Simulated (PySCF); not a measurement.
**CHBFO+ (SMILES [O+]#CBF) at PBE/aug-cc-pVDZ**

What is the vertical singlet–triplet gap of CHBFO+ at PBE/aug-cc-pVDZ? Input form: a Python script.

The results are computed with PySCF 2.14.0.

### 1 Starting point

CHBFO+: 5 atoms, total charge +1, spin state singlet. SMILES: `[O+]#CBF`. The shape is that of a GFN2-xTB optimisation.

Bond lengths: O1–C2 1.103 Å, C2–B3 1.597 Å, B3–F4 1.267 Å, B3–H5 1.177 Å. Angles: O1–C2–B3 170.6°, C2–B3–F4 119.5°, C2–B3–H5 115.9°, F4–B3–H5 124.6°.

### 2 A single-point energy at PBE/aug-cc-pVDZ

start.xyz

```xyz
5

O      0.493970    -1.218080     1.588380
C      0.146750    -0.620160     0.729320
B     -0.132910     0.380610    -0.483230
F     -1.214410     0.281190    -1.136490
H      0.706590     1.176430    -0.697970
```

calc.py

```python
from pyscf import gto, dft

mol = gto.M(
    atom='start.xyz',
    max_memory=1860,
    basis='aug-cc-pvdz',
    charge=1,
    verbose=4,
)

ks = dft.RKS(mol)
ks.xc = 'pbe'
ks.grids.level = 1
ks.conv_tol = 1e-10
ks.kernel()
if not ks.converged:
    ks = ks.newton().run(ks.mo_coeff, ks.mo_occ)

e_final = ks.e_tot
print('E(%s) = %.9f' % ('PBE', e_final))
```

On the command line:

```console
$ OMP_NUM_THREADS=1 python calc.py
```

Log:

```text
PySCF version 2.14.0

[INPUT] num. atoms = 5
[INPUT] num. electrons = 28
[INPUT] charge = 1
[INPUT] spin (= nelec alpha-beta = 2S) = 0
[INPUT] symmetry False subgroup None
[INPUT] Mole.unit = angstrom
[INPUT] Symbol           X                Y                Z      unit          X                Y                Z       unit  Magmom
[INPUT]  1 O      0.493970000000  -1.218080000000   1.588380000000 AA    0.933468013751  -2.301837597810   3.001603181737 Bohr   0.0
[INPUT]  2 C      0.146750000000  -0.620160000000   0.729320000000 AA    0.277317308780  -1.171932553410   1.378215057168 Bohr   0.0
[INPUT]  3 B     -0.132910000000   0.380610000000  -0.483230000000 AA   -0.251163499216   0.719248660271  -0.913172355174 Bohr   0.0
[INPUT]  4 F     -1.214410000000   0.281190000000  -1.136490000000 AA   -2.294902302933   0.531372088966  -2.147654843307 Bohr   0.0
[INPUT]  5 H      0.706590000000   1.176430000000  -0.697970000000 AA    1.335261582356   2.223130504722  -1.318972143163 Bohr   0.0

nuclear repulsion = 88.9641229881072
number of shells = 37
number of NR pGTOs = 151
number of NR cGTOs = 101
basis = aug-cc-pvdz
ecp = {}

******** <class 'pyscf.dft.rks.RKS'> ********
method = RKS
initial guess = minao
damping factor = 0
level_shift factor = 0
DIIS = <class 'pyscf.scf.diis.CDIIS'>
diis_start_cycle = 1
diis_space = 8
diis_damp = 0
SCF conv_tol = 1e-10
SCF conv_tol_grad = None
SCF max_cycles = 50
direct_scf = True
direct_scf_tol = 1e-13
XC library pyscf.dft.libxc version 7.0.0
    S. Lehtola, C. Steigemann, M. J.T. Oliveira, and M. A.L. Marques.,  SoftwareX 7, 1–5 (2018)
XC functionals = pbe
    J. P. Perdew, K. Burke, and M. Ernzerhof.,  Phys. Rev. Lett. 77, 3865 (1996)
    J. P. Perdew, K. Burke, and M. Ernzerhof.,  Phys. Rev. Lett. 78, 1396 (1997)
    J. P. Perdew, K. Burke, and M. Ernzerhof.,  Phys. Rev. Lett. 77, 3865 (1996)
    J. P. Perdew, K. Burke, and M. Ernzerhof.,  Phys. Rev. Lett. 78, 1396 (1997)
radial grids:
    Treutler-Ahlrichs [JCP 102, 346 (1995); DOI:10.1063/1.469408] (M4) radial grids

becke partition: Becke, JCP 88, 2547 (1988); DOI:10.1063/1.454033
pruning grids: <function nwchem_prune>
grids dens level: 1
symmetrized grids: False
atomic radii adjust function: <function treutler_atomic_radii_adjust>
small_rho_cutoff = 0
Set gradient conv threshold to 1e-05
Initial guess from minao.
tot grids = 23312
init E= -238.920483649624
  HOMO = -0.381576341871654  LUMO = -0.170044318765137  gap/eV = 5.75608
cycle= 1 E= -237.97406538617  delta_E= 0.946  |g|= 0.717  |ddm|=  3.4
  HOMO = -0.551968604757504  LUMO = -0.441866837158245  gap/eV = 2.99602
cycle= 2 E= -236.897772264781  delta_E= 1.08  |g|= 2.47  |ddm|= 1.92
  HOMO = -0.576019122675085  LUMO = -0.446139191652346  gap/eV = 3.53421
cycle= 3 E= -238.079580701635  delta_E= -1.18  |g|= 0.143  |ddm|= 1.47
  HOMO = -0.591755166307793  LUMO = -0.431058982413886  gap/eV = 4.37277
cycle= 4 E= -238.080835379235  delta_E= -0.00125  |g|= 0.142  |ddm|= 0.215
  HOMO = -0.585853220474325  LUMO = -0.430378419142576  gap/eV = 4.23068
cycle= 5 E= -238.0842670306  delta_E= -0.00343  |g|= 0.0304  |ddm|= 0.105
  HOMO = -0.58523840304778  LUMO = -0.432903033955832  gap/eV = 4.14526
cycle= 6 E= -238.084483576447  delta_E= -0.000217  |g|= 0.00442  |ddm|= 0.0316
  HOMO = -0.585147150143153  LUMO = -0.432735819408237  gap/eV = 4.14732
cycle= 7 E= -238.084487708649  delta_E= -4.13e-06  |g|= 0.00102  |ddm|= 0.00517
  HOMO = -0.585049041912163  LUMO = -0.432654156769854  gap/eV = 4.14688
cycle= 8 E= -238.084487947009  delta_E= -2.38e-07  |g|= 0.000143  |ddm|= 0.00152
  HOMO = -0.585074766805035  LUMO = -0.432670656345689  gap/eV = 4.14713
cycle= 9 E= -238.084487951553  delta_E= -4.54e-09  |g|= 1.5e-05  |ddm|= 0.000223
  HOMO = -0.585071954974808  LUMO = -0.432668751996334  gap/eV = 4.14710
cycle= 10 E= -238.084487951598  delta_E= -4.5e-11  |g|= 4.36e-06  |ddm|= 1.86e-05
  HOMO = -0.585071971648429  LUMO = -0.432668599480498  gap/eV = 4.14711
Extra cycle  E= -238.084487951591  delta_E= 6.48e-12  |g|= 8.05e-06  |ddm|= 8.07e-06
converged SCF energy = -238.084487951591
E(PBE) = -238.084487952
```

It took 2.9 s on 1 thread of Arm Neoverse V1, shared host; peak memory 0.3 GiB.

### 3 The triplet

job.py

```python
from pyscf import gto, dft

mol = gto.M(
    atom='''
O      0.493970    -1.218080     1.588380
C      0.146750    -0.620160     0.729320
B     -0.132910     0.380610    -0.483230
F     -1.214410     0.281190    -1.136490
H      0.706590     1.176430    -0.697970
''',
    basis='aug-cc-pvdz',
    verbose=3,
    spin=2,
    charge=1,
    max_memory=1860,
)

mf = dft.UKS(mol)
mf.xc = 'pbe'
mf.grids.level = 1
mf.conv_tol = 1e-10
mf.kernel()
if not mf.converged:
    mf = mf.newton().run(mf.mo_coeff, mf.mo_occ)

e_final = mf.e_tot
print('E = %.10f Eh' % e_final)
```

On the command line:

```console
$ OMP_NUM_THREADS=1 python job.py
```

Log:

```text
WARN: HOMO -0.170044318765136 >= LUMO -0.381576341871654

WARN: HOMO -0.453992291907792 >= LUMO -0.564264694139776

WARN: HOMO -0.451895527311769 >= LUMO -0.58152274321974

WARN: HOMO -0.440984540204352 >= LUMO -0.612786349349601

WARN: HOMO -0.433479835110525 >= LUMO -0.614432265662495

WARN: HOMO -0.435754988025584 >= LUMO -0.610113123177476

WARN: HOMO -0.437224094254887 >= LUMO -0.610901170506979

WARN: HOMO -0.436661429358826 >= LUMO -0.610270176632045

WARN: HOMO -0.436812311363138 >= LUMO -0.610399574619815

WARN: HOMO -0.436781290386641 >= LUMO -0.610381579965831

WARN: HOMO -0.436781866547511 >= LUMO -0.610374841577113

WARN: HOMO -0.436782504257494 >= LUMO -0.610372289775998

WARN: HOMO -0.436781883657346 >= LUMO -0.610373335435095

WARN: HOMO -0.436781827792434 >= LUMO -0.610373288819279

WARN: HOMO -0.436781959043215 >= LUMO -0.610373202117695

converged SCF energy = -237.916483285461  <S^2> = 2.0025351  2S+1 = 3.0016896
E = -237.9164832855 Eh
```

Wall time 5.4 s (1 thread of Arm Neoverse V1, shared host); peak memory 0.3 GiB.

### 4 Outcome

At PBE/aug-cc-pVDZ:

| quantity | value |
| --- | --- |
| singlet: total energy | -238.08449 Eh |
| singlet: HOMO energy | -15.92 eV |
| singlet: LUMO energy | -11.77 eV |
| singlet: HOMO–LUMO gap | 4.15 eV |
| triplet: total energy | -237.91648 Eh |
| triplet: HOMO energy (highest over α and β) | -11.89 eV |
| triplet: ⟨S²⟩ | 2.003 |
| vertical energy of the triplet above the singlet | 4.572 eV |

At this shape the triplet lies 4.57 eV (441 kJ/mol) above the singlet. Mulliken charges (singlet) run from -0.14 on F4 to +0.58 on H5; in a basis this large or diffuse they mean little.
